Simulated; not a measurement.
# HoTeI: a trial structure relaxed, part 3 of 3

Where does this trial cell of HoTeI go when cell and atoms are let free?

DFT PBE, scalar-relativistic, plane waves, PAW; 4f electrons in the core of a trivalent norm-conserving potential. Earlier steps stand in the parts before.

### 4 Relaxing again on a mesh for the new cell

input.yaml reads:

```yaml
crystal:
  lattice:
    - [5.6116383201, -3.0e-09, 0.0]
    - [-2.8058191575, 4.8598213435, 0.0]
    - [0.0, 0.0, 3.4198733572]
  atoms:
    - { symbol: Ho, position: [0.0, 0.0, 0.5] }
    - { symbol: Te, position: [0.6666666667, 0.3333333333, 0.0] }
    - { symbol: I, position: [0.3333333333, 0.6666666667, 0.0] }
basis:
  ecutwfc: 690
kpoints:
  mp_grid: { grid: [12, 12, 14] }
hamiltonian:
  xc: pbe
  pseudopotentials:
    kind: paw
    paw: { Ho: "pseudopotentials/pbe/nc/lanthanide_3plus/Ho.nc.paw" }
scf:
  occupations: { method: gaussian, width: 0.1 }
output:
  forces: true
  stress: true
  eigenvalues: true
relax:
  adjacent_minimum: "off"
  f_tol: 0.01
  max_steps: 80
  cell: { stress_tol: 0.05 }
```

Started as:

```bash
dft run input.yaml --threads 1 --pin off --max-ram 2560MiB --backend cpu --events-out ev --progress --plain --runs-dir out
```

The log of the run:

```text
Warning: RAYON_NUM_THREADS=1 ignored (pool sized by the plan → 1); use --threads N
Ho: read from a norm-conserving record beside PAW files; such a site has no one-centre terms, and under a hybrid no exact exchange with its core (scaled_semilocal), whatever hamiltonian.pseudopotentials.frozen_core_exchange says
Engine: dft, x86_64-unknown-linux-gnu
Pseudopotentials: kind: paw
Pseudopotential: Ho, nc, valence charge 11, recommended cutoff 680.284656 eV (normal), <dir>
Pseudopotential: Te, paw, valence charge 16, recommended cutoff 420 eV (normal), Te.paw
Pseudopotential: I, paw, valence charge 17, recommended cutoff 420 eV (normal), I.paw
Functional definition: PBE
  parameter kappa = 0.804
  parameter beta = 0.06672455060314922
  exchange = pbe_x(kappa = kappa, mu = beta*pi^2/3)
  correlation = pbe_c(beta = beta)
Crystal: 3 atoms, lattice volume = 93.265 Å³
Basis set: ecut = 690 eV, 3807 PW (Γ), exchange–correlation on 100×100×60 points (8 copies of the dense FFT grid, shifted against one another)
Bands: 27, of which v1, the nominal top of the filled ones, is band 22 counted from 1 (21 counted from 0)
Symmetry: 12 space group operations
Space group: P-6m2 (ITA 187), of the structure as read, at distance tolerance 4.5e-5 Å
k-points: 152 of 2016 (time reversal used)
Non-local potential: Ho, projectors of the file, l = 0: 2, l = 1: 2, l = 2: 2, l = 3: 1
Non-local potential: Te, projectors of the file, l = 0: 2, l = 1: 2, l = 2: 2, l = 3: 2
Non-local potential: I, projectors of the file, l = 0: 2, l = 1: 2, l = 2: 2, l = 3: 2
PAW form: soft (Blöchl's): semilocal exchange-correlation on the pseudo side does not see the compensation charge
PAW one-centre angular grid: Te, 590 points (default); XC on 64 Gauss nodes
PAW one-centre angular grid: I, 590 points (default); XC on 64 Gauss nodes
Initial density: superposition of atomic densities (chi_scale 0.1, normalization cell, long waves kept (reshape's long-wave potential 0.00 eV rms))
Initial wavefunctions: pseudopotential atomic-orbital guess
Functional: x = pbe(κ = 0.804, μ = 0.2195149727645171), c = pbe(β = 0.06672455060314922)
SCF iter   1: F=—  HF=-15698.980316 eV  |F-HF|=—  |Δ(HF+E_count)|=         —  Δρ=7.63e-2  dr2=2.26e1  ethr=3.10e-3  ⟨swp⟩=6.1  Hψ=19252  notcnv=0
preconditioner: auto → Kerker (q_TF=auto, 2.407 Å⁻¹)  [metal: Δε(μ)=0.011 eV  Ē_g=6.091 eV  σ=0.100 eV  W_gap=0.06  n_scr=26 (ndim 8)  ℏωp=15.4 eV  f_vac=0.000  D(μ)=3.33/eV (n_scr^D=26)]
SCF iter   2: F=—  HF=-15695.603975 eV  |F-HF|=—  |Δ(HF+E_count)|=    3.38e0  Δρ=2.61e-2  dr2=2.55e0  ethr=3.10e-3  ⟨swp⟩=3.2  Hψ=9886  notcnv=0  defer=61
SCF iter   3: F=—  HF=-15695.111393 eV  |F-HF|=—  |Δ(HF+E_count)|=   4.93e-1  Δρ=9.10e-3  dr2=2.54e-1  ethr=3.10e-3  ⟨swp⟩=3.3  Hψ=6377  notcnv=0  defer=62
SCF iter   4: F=—  HF=-15695.070942 eV  |F-HF|=—  |Δ(HF+E_count)|=   4.05e-2  Δρ=3.53e-3  dr2=2.47e-2  ethr=5.78e-4  ⟨swp⟩=2.9  Hψ=6873  notcnv=0  defer=95
SCF iter   5: F=—  HF=-15695.066509 eV  |F-HF|=—  |Δ(HF+E_count)|=   4.43e-3  Δρ=9.58e-4  dr2=1.24e-3  ethr=5.62e-5  ⟨swp⟩=2.1  Hψ=6118  notcnv=0  defer=88
SCF iter   6: F=—  HF=-15695.066635 eV  |F-HF|=—  |Δ(HF+E_count)|=   1.26e-4  Δρ=3.12e-4  dr2=1.02e-4  ethr=2.81e-6  ⟨swp⟩=2.1  Hψ=6589  notcnv=0  defer=88
SCF iter   7: F=—  HF=-15695.066682 eV  |F-HF|=—  |Δ(HF+E_count)|=   4.65e-5  Δρ=1.04e-4  dr2=1.65e-5  ethr=2.32e-7  ⟨swp⟩=2.7  Hψ=8262  notcnv=0  defer=88
SCF iter   8: F=—  HF=-15695.066672 eV  |F-HF|=—  |Δ(HF+E_count)|=   9.55e-6  Δρ=2.59e-5  dr2=9.51e-7  ethr=3.75e-8  ⟨swp⟩=2.1  Hψ=6470  notcnv=0  defer=87
SCF iter   9: F=-15695.066672 eV  HF=-15695.066672 eV  |F-HF|=3.36e-8  |Δ(HF+E_count)|=   1.85e-7  Δρ=5.29e-6  dr2=5.63e-8  ethr=2.27e-10  ⟨swp⟩=11.7  Hψ=25262  notcnv=0
SCF 1 converged in 9 iterations: F = -15695.066672 eV  dr2 = 5.63e-8
relax step   1: F+E_penalty+E_count = -15695.06667211 eV  Δ(F+E_penalty+E_count) = +0.000e0 eV  max|allowed force component| = 1.234e-17 eV/Å  Δτ_max = 0.0000 Å  P = +0.038 GPa  Ω = 93.265 Å³  (9 SCF iters, dr2 threshold 1.00e-7 eV, accepted)
Crystal: 3 atoms, lattice volume = 93.404 Å³
Basis set: ecut = 690 eV, 3801 PW (Γ), exchange–correlation on 100×100×60 points (8 copies of the dense FFT grid, shifted against one another)
Initial density: handed on by an earlier stage of this run
Initial wavefunctions: those handed on with the density
iter 1 solved again at ethr=2.86e-6 eV; its pass at ethr=3.10e-3 eV (dr2=1.26e-3 eV) is discarded
SCF iter   1: F=—  HF=-15695.067886 eV  |F-HF|=—  |Δ(HF+E_count)|=         —  Δρ=7.56e-4  dr2=1.11e-3  ethr=2.86e-6  ⟨swp⟩=2.9  Hψ=24422  notcnv=0
preconditioner: auto → Kerker (q_TF=auto, 2.407 Å⁻¹)  [metal: Δε(μ)=0.010 eV  Ē_g=7.254 eV  σ=0.100 eV  W_gap=0.06  n_scr=26 (ndim 8)  ℏωp=15.4 eV  f_vac=0.000  D(μ)=1.67/eV (n_scr^D=6)]
SCF iter   2: F=—  HF=-15695.067731 eV  |F-HF|=—  |Δ(HF+E_count)|=   1.55e-4  Δρ=4.50e-4  dr2=3.88e-4  ethr=2.52e-6  ⟨swp⟩=1.0  Hψ=4104  notcnv=0
SCF iter   3: F=—  HF=-15695.067642 eV  |F-HF|=—  |Δ(HF+E_count)|=   8.92e-5  Δρ=6.71e-5  dr2=7.57e-6  ethr=8.83e-7  ⟨swp⟩=2.0  Hψ=4945  notcnv=0
SCF iter   4: F=—  HF=-15695.067628 eV  |F-HF|=—  |Δ(HF+E_count)|=   1.42e-5  Δρ=2.19e-5  dr2=4.99e-7  ethr=1.72e-8  ⟨swp⟩=2.8  Hψ=7603  notcnv=0
SCF iter   5: F=-15695.067628 eV  HF=-15695.067628 eV  |F-HF|=3.37e-9  |Δ(HF+E_count)|=   6.27e-8  Δρ=6.51e-6  dr2=7.18e-8  ethr=6.82e-10  ⟨swp⟩=7.3  Hψ=20180  notcnv=0
SCF 2 converged in 5 iterations: F = -15695.067628 eV  dr2 = 7.18e-8
relax step   2: F+E_penalty+E_count = -15695.06762797 eV  Δ(F+E_penalty+E_count) = -9.559e-4 eV  max|allowed force component| = 8.404e-17 eV/Å  Δτ_max = 0.0000 Å  P = -0.070 GPa  Ω = 93.404 Å³  energy of the carried Pulay correction = -3.619e-6 eV  (5 SCF iters, dr2 threshold 3.00e-7 eV, accepted)
Crystal: 3 atoms, lattice volume = 93.303 Å³
iter 1 solved again at ethr=4.37e-7 eV; its pass at ethr=3.10e-3 eV (dr2=1.92e-4 eV) is discarded
SCF iter   1: F=—  HF=-15695.068217 eV  |F-HF|=—  |Δ(HF+E_count)|=         —  Δρ=3.02e-4  dr2=2.06e-4  ethr=4.37e-7  ⟨swp⟩=3.4  Hψ=23751  notcnv=0
preconditioner: auto → Kerker (q_TF=auto, 2.407 Å⁻¹)  [metal: Δε(μ)=0.022 eV  Ē_g=7.249 eV  σ=0.100 eV  W_gap=0.12  n_scr=26 (ndim 8)  ℏωp=15.4 eV  f_vac=0.000  D(μ)=1.61/eV (n_scr^D=6)]
SCF iter   2: F=—  HF=-15695.068190 eV  |F-HF|=—  |Δ(HF+E_count)|=   2.74e-5  Δρ=1.73e-4  dr2=6.45e-5  ethr=4.37e-7  ⟨swp⟩=1.1  Hψ=4125  notcnv=0
SCF iter   3: F=—  HF=-15695.068176 eV  |F-HF|=—  |Δ(HF+E_count)|=   1.34e-5  Δρ=2.98e-5  dr2=1.53e-6  ethr=1.47e-7  ⟨swp⟩=2.0  Hψ=4914  notcnv=0
SCF iter   4: F=-15695.068176 eV  HF=-15695.068176 eV  |F-HF|=5.45e-9  |Δ(HF+E_count)|=   1.39e-7  Δρ=8.25e-6  dr2=8.68e-8  ethr=6.82e-10  ⟨swp⟩=8.3  Hψ=22327  notcnv=0
SCF 3 converged in 4 iterations: F = -15695.068176 eV  dr2 = 8.68e-8
relax step   3: F+E_penalty+E_count = -15695.06817633 eV  Δ(F+E_penalty+E_count) = -5.484e-4 eV  max|allowed force component| = 2.544e-17 eV/Å  Δτ_max = 0.0000 Å  P = -0.011 GPa  Ω = 93.303 Å³  energy of the carried Pulay correction = -1.589e-6 eV  (4 SCF iters, dr2 threshold 3.00e-7 eV, accepted)
Basis set: ecut = 690 eV, 3801 PW (Γ), exchange–correlation on 96×96×60 points (8 copies of the dense FFT grid, shifted against one another)
Initial wavefunctions: pseudopotential atomic-orbital guess (no wavefunctions were taken with the density)
iter 1 solved again at ethr=7.61e-8 eV; its pass at ethr=3.10e-3 eV (dr2=3.35e-5 eV) is discarded
SCF iter   1: F=—  HF=-15695.068132 eV  |F-HF|=—  |Δ(HF+E_count)|=         —  Δρ=1.34e-5  dr2=8.66e-8  ethr=7.61e-8  ⟨swp⟩=4.5  Hψ=33388  notcnv=0
preconditioner: auto → Kerker (q_TF=auto, 2.407 Å⁻¹)  [metal: Δε(μ)=0.029 eV  Ē_g=7.251 eV  σ=0.100 eV  W_gap=0.16  n_scr=26 (ndim 8)  ℏωp=15.4 eV  f_vac=0.000  D(μ)=1.63/eV (n_scr^D=6)]
SCF iter   2: F=—  HF=-15695.068179 eV  |F-HF|=—  |Δ(HF+E_count)|=   4.63e-5  Δρ=7.94e-6  dr2=5.08e-8  ethr=1.97e-10  ⟨swp⟩=3.5  Hψ=8531  notcnv=0
SCF iter   3: F=—  HF=-15695.068179 eV  |F-HF|=—  |Δ(HF+E_count)|=   3.95e-7  Δρ=2.47e-6  dr2=5.25e-9  ethr=1.15e-10  ⟨swp⟩=2.1  Hψ=5637  notcnv=0
SCF iter   4: F=—  HF=-15695.068179 eV  |F-HF|=—  |Δ(HF+E_count)|=   6.98e-9  Δρ=1.50e-6  dr2=1.08e-9  ethr=1.19e-11  ⟨swp⟩=2.3  Hψ=5884  notcnv=0
SCF iter   5: F=-15695.068179 eV  HF=-15695.068179 eV  |F-HF|=1.09e-11  |Δ(HF+E_count)|=   1.21e-8  Δρ=1.54e-7  dr2=2.60e-11  ethr=1.00e-12  ⟨swp⟩=8.1  Hψ=28985  notcnv=0
SCF 4 converged in 5 iterations: F = -15695.068179 eV  dr2 = 2.60e-11
relax step   4: F+E_penalty+E_count = -15695.06817904 eV  Δ(F+E_penalty+E_count) = -2.703e-6 eV  max|allowed force component| = 3.624e-17 eV/Å  Δτ_max = 0.0000 Å  P = -0.011 GPa  Ω = 93.303 Å³  stress off target by 1.21e-2 GPa  SCF on the basis re-selected at this cell (its energy is not comparable with the rows above)  (5 SCF iters)
basis re-selected at this cell: Δ(F+E_penalty+E_count) = -2.703e-6 eV, ΔP = +0.000 GPa vs the last step (what re-selecting the basis moved, of the pressure what is left beyond the Pulay correction that the steps carried, after the strain that the cell walked since its last selection, with what the two solves' SCF thresholds leave and, on support functions, any second-order correction that the steps lacked; it is no measure of the basis error at this ecutwfc). The dense FFT grid was sized anew with the basis: this SCF ran on 48×48×30 points, the steps before it on 50×50×30, so part of this shift can come from that change (see relax.cell in the input reference). This SCF's stress stands 1.21e-2 GPa from its target on what of the cell is left free (relax.cell.stress_tol is 5.00e-2 GPa) and its largest allowed force component is 3.62e-17 eV/Å (relax.f_tol is 1.00e-2 eV/Å): within both
SCF converged after 5 iterations
Free energy (F): -15695.068179 eV
Harris-Foulkes:  -15695.068179 eV  (|F-HF|=1.09e-11)
Internal energy: -15695.060051 eV  (E = F + TS)
E sigma→0 (E₀):  -15695.064115 eV
Entropy (-TS):   -0.008128 eV (-2.709 meV/atom)
Fermi energy:    10.707597 eV
--- Per-component energies (eV) ---
  E_band       = -699.224597
  E_kinetic    = 662.935694
  E_local      = -3502.310283  (includes V_loc(G=0)·N_el)
  E_nonlocal   = -387.962351
  E_hartree    = 1879.383261
  E_xc         = -554.039986
  E_vxc        = -436.824734  (∫ρ·V_xc dr)
  E_paw        = -9477.064094  (= ΣΔE_a)
  E_vpaw       = -793.829597  (= ΣTr[D̂ρ^β])
  E_aug_tail   = 0.000026  (compensation charges beyond the density's cutoff)
  E_ewald      = -4316.002318
  E_smearing   = -0.008128  (= −TS)
  E_closure    = 0.000000  (closes the sum)
  Σ components = -15695.068179   (vs F -15695.068179, Δ=0.00e0)
--- Forces (eV/Å), atoms counted from 1 ---
  atom   1  Ho     0.00000000     0.00000000     0.00000000
  atom   2  Te     0.00000000     0.00000000     0.00000000
  atom   3  I     -0.00000000    -0.00000000     0.00000000
  max |Σ_I F_I| component: 3.01e-17 eV/Å
--- Stress (GPa, compression-positive) ---
       -0.009878      -0.000000       0.000000
       -0.000000      -0.009878       0.000000
        0.000000       0.000000      -0.012080
  P = ⅓ Tr σ = -0.0106 GPa (-0.106 kbar)
--- Band table (eV; the first three rows and the last of 152) ---
  k-point 0: bands = ["-40.0114", "-35.2224", "-35.2224", "-35.1624", "-35.1624", "-35.1508", "-26.3652", "-26.3430", "-26.3430", "-26.3218", "-26.3218", "-14.7955", "-14.7955", "-14.3724", "-3.7630", "-0.4361", "5.3027", "5.3027", "8.3877", "8.3877", "9.0112", "9.5666", "11.9341", "12.2394", "13.5104", "13.5104", "13.7927"]
  k-point 1: bands = ["-40.0104", "-35.2224", "-35.2224", "-35.1625", "-35.1625", "-35.1502", "-26.3639", "-26.3433", "-26.3433", "-26.3218", "-26.3218", "-14.7934", "-14.7934", "-14.3926", "-3.7229", "-0.3919", "5.3488", "5.3488", "8.3951", "8.3951", "9.0587", "9.1603", "11.6759", "12.4223", "13.4296", "13.4296", "13.7201"]
  k-point 2: bands = ["-40.0075", "-35.2224", "-35.2224", "-35.1629", "-35.1629", "-35.1485", "-26.3603", "-26.3443", "-26.3443", "-26.3217", "-26.3217", "-14.7876", "-14.7876", "-14.4490", "-3.6069", "-0.2627", "5.4833", "5.4833", "8.0330", "8.4126", "8.4126", "9.5956", "10.8062", "12.8902", "13.1869", "13.1869", "13.5549"]
  k-point 151: bands = ["-39.9906", "-35.2222", "-35.2222", "-35.1651", "-35.1651", "-35.1389", "-26.3497", "-26.3497", "-26.3390", "-26.3213", "-26.3212", "-14.7644", "-14.7546", "-14.7545", "-2.5100", "-0.0232", "5.2039", "5.7640", "6.1695", "7.6558", "8.4902", "10.4038", "11.7567", "12.3253", "12.6635", "12.6706", "12.8850"]
--- Relaxed structure (3 steps of the walk, 3 accepted, 1 SCFs on fresh bases) ---
  F+E_penalty+E_count = -15695.06817904 eV   max|allowed force component| = 3.624e-17 eV/Å   (the final SCF, on the basis selected at the relaxed cell)
  cell:  # Å, volume = 93.3033 Å³
    - [5.597670834975576, -2.964844881127584e-9, 0.0]
    - [-2.798835414920157, 4.847725146594521, 0.0]
    - [0.0, 0.0, 3.438361033719356]
  atoms:
    - { symbol: Ho, position: [-4.40696194194759e-35, 1.1008234685656592e-35, 0.5] }
    - { symbol: Te, position: [0.6666666666666666, 0.33333333333333337, 0.0] }
    - { symbol: I, position: [0.3333333333333333, 0.6666666666666667, 0.0] }
```

Run time: 4.6 min. Hardware: 1 thread of Intel Xeon at 2.70GHz, shared host; peak memory 0.9 GiB.

The steps of the relaxation:

| step | E - E(step 1) (eV/cell) | largest force component (eV/Å) | pressure (GPa) | volume (Å³) |
| --- | --- | --- | --- | --- |
| 1 | 0.0000 | 0.0000 | 0.04 | 93.27 |
| 2 | -0.0010 | 0.0000 | -0.07 | 93.40 |
| 3 | -0.0015 | 0.0000 | -0.01 | 93.30 |
| 4 | -0.0015 | 0.0000 | -0.01 | 93.30 |

Step 1 is the start. Step 4 repeats the geometry before it on a plane-wave basis chosen anew for that cell, so its energy need not be comparable with the rows above.

|  | before | after | change |
| --- | --- | --- | --- |
| a (Å) | 5.612 | 5.598 | -0.2 % |
| b (Å) | 5.612 | 5.598 | -0.2 % |
| c (Å) | 3.420 | 3.438 | +0.5 % |
| volume (Å³/atom) | 31.09 | 31.10 | 0.0 % |
| shortest distance (Å) | 3.240 | 3.232 | -0.2 % |
| space group (0.01 Å) | P-6m2 | P-6m2 | same |

The run keeps the 12 symmetry operations of the start, so it could not have lowered the symmetry.

### 5 Changed: starting moments, lower_state_search standard, spin_polarized true

input.yaml reads:

```yaml
crystal:
  lattice:
    - [5.597670835, -3.0e-09, 0.0]
    - [-2.7988354149, 4.8477251466, 0.0]
    - [0.0, 0.0, 3.4383610337]
  atoms:
    - { symbol: Ho, position: [0.0, 0.0, 0.5], spin: -0.5 }
    - { symbol: Te, position: [0.6666666667, 0.3333333333, 0.0], spin: -0.5 }
    - { symbol: I, position: [0.3333333333, 0.6666666667, 0.0], spin: 4.0 }
basis:
  ecutwfc: 690
kpoints:
  mp_grid: { grid: [12, 12, 14] }
hamiltonian:
  xc: pbe
  pseudopotentials:
    kind: paw
    paw: { Ho: "pseudopotentials/pbe/nc/lanthanide_3plus/Ho.nc.paw" }
scf:
  occupations: { method: gaussian, width: 0.1 }
  lower_state_search: standard
output:
  forces: true
  eigenvalues: true
  stress: true
magnetization:
  spin_polarized: true
```

Started as:

```bash
dft run input.yaml --threads 1 --pin off --max-ram 2560MiB --backend cpu --events-out ev --progress --plain --runs-dir out
```

The log of the run, shortened:

```text
Warning: RAYON_NUM_THREADS=1 ignored (pool sized by the plan → 1); use --threads N
Ho: read from a norm-conserving record beside PAW files; such a site has no one-centre terms, and under a hybrid no exact exchange with its core (scaled_semilocal), whatever hamiltonian.pseudopotentials.frozen_core_exchange says
[...]
[... 3 set-up lines as earlier in the session ...]
[...]
WARN: the starting moments were not kept: the SCF closed with an absolute magnetisation of 2.7e-5 μB, where they sum to 5 μB in size (3 sites). That is at most 0.1 of that sum. Measured as dr2_m measures the in/out step, that magnetisation stands 4.2e-11 eV from none, at or under the [...]
Free energy (F): -15695.068179 eV
[...]
E sigma→0 (E₀):  -15695.064115 eV
Entropy (-TS):   -0.008128 eV (-2.709 meV/atom)
Fermi energy:    10.707598 eV
[...]
--- Forces (eV/Å), atoms counted from 1 ---
  atom   1  Ho     0.00000000    -0.00000000    -0.00000000
  atom   2  Te     0.00000000    -0.00000000     0.00000000
  atom   3  I     -0.00000000     0.00000000    -0.00000000
[...]
--- Stress (GPa, compression-positive) ---
       -0.009875       0.000000       0.000000
        0.000000      -0.009875      -0.000000
        0.000000      -0.000000      -0.012088
  P = ⅓ Tr σ = -0.0106 GPa (-0.106 kbar)
--- Band table (eV; the first three rows and the last of 304) ---
[...]
```

Run time: 4.2 min. Hardware: 1 thread of Intel Xeon at 2.70GHz, shared host; peak memory 1.4 GiB.

```tsv
run	ending	energy change	pressure (GPa)	gap (eV)	force (eV/Å)	cycles	time
step 4	converged	0	0.0	0.00	0.00	-	4.6 min
variant	converged	0.0 meV/atom	0.0	0.00	0.00	16	4.2 min
```

With the changed spin polarisation and search for lower states the energy stays within 0.5 meV/atom: no moment survives, so both runs end on the same non-magnetic state.

### 6 Results

This closing draws on all 3 parts. Changes of volume or cell count from the first structure of part 1.

| quantity | value |
| --- | --- |
| symmetry at the end (tolerance 0.05 Å) | space group P-6m2 (No. 187) |
| conventional cell | a = 5.598 Å, b = 5.598 Å, c = 3.438 Å, α = 90.00°, β = 90.00°, γ = 120.00° |
| volume | 31.10 Å³/atom |
| energy over the elements | -0.27 eV/atom |
| gap on the mesh | none (metal) |

What this shows: The space group P-6m2 (No. 187) is kept, and the volume per atom shrinks by 7.1 % from the first guess. A negative formation energy is needed for stability but isn't enough; other structures and compounds were not set against it here. No finished test with a distortion of lower symmetry is shown, so the end may be a saddle point. Spin-orbit coupling is left out for Ho, I, Te. The lanthanide's 4f electrons sit in the core of its potential, so it is trivalent by construction and shows no f bands or moments.

